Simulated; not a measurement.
Runs of the program on NiRh. The structure is trigonal, space group R-3m (No. 166). The conventional cell has a = 2.628 Å, b = 2.628 Å, c = 12.335 Å, α = 90.00°, β = 90.00°, γ = 120.00°. Rh (site symmetry -3m) has 6 Ni at 2.56 Å and 6 Rh at 2.63 Å as nearest neighbours. Ni (site symmetry -3m) has 6 Rh at 2.56 Å and 6 Ni at 2.63 Å as nearest neighbours. The cell comes from a database or a generator and needn't be the stable form of this composition.

```tsv
task	level	potentials or basis	cutoff (eV)	basis error allowed	pressure (GPa)	moment (μB)	V0 of scaled cells (Å³/atom)	B0 (GPa)
band structure	LDA	all-electron LAPW, scalar-relativistic	301	0.001 eV/atom	(b)	(a)	-	-
equation of state	LDA	all-electron LAPW, scalar-relativistic	-	0.001 eV/atom	-	-	11.81	288
band structure	PBEsol	all-electron LAPW, inner shells corrected to Dirac's equation	301	0.001 eV/atom	-2.1	0.99	-	-
band structure	PBEsol	all-electron LAPW, non-relativistic	301	0.001 eV/atom	5.6	1.05	-	-
single point	PBEsol	all-electron LAPW, scalar-relativistic	301	0.001 eV/atom	-2.2	0.99	-	-
band structure	PBEsol	all-electron PAW datasets made for the crystal	300	-	-2.2	0.99	-	-
equation of state	PBEsol	all-electron LAPW, scalar-relativistic	-	0.0005 eV/atom	-	-	12.18	232
```

Alike in all rows: spin collinear, ferromagnetic start; cell as given; k mesh 12 × 12 × 12; smearing fermi-dirac 0.05 eV.

Fill in the values left out.

(a) 0.00; (b) -10.3.

Caveats: the cell was scaled at fixed shape and fractional positions, which overstates the stiffness of a crystal with free parameters, most of all of layers and chains (some runs); relativity is left out, which matters for the heavier elements (some runs).

Not every run made on this cell is shown here.

Wall-clock times with 2 atoms in the input: PBEsol single point, 74 s; PBEsol band structure (3 runs), 61 to 82 s each; LDA band structure, 93 s; LDA equation of state, 6.7 min; PBEsol equation of state, 11 min. They ran on 2 threads of various Arm Neoverse and Intel Xeon processors. Each time covers all that its run computed. The hosts were shared with other jobs. The program was a development build.
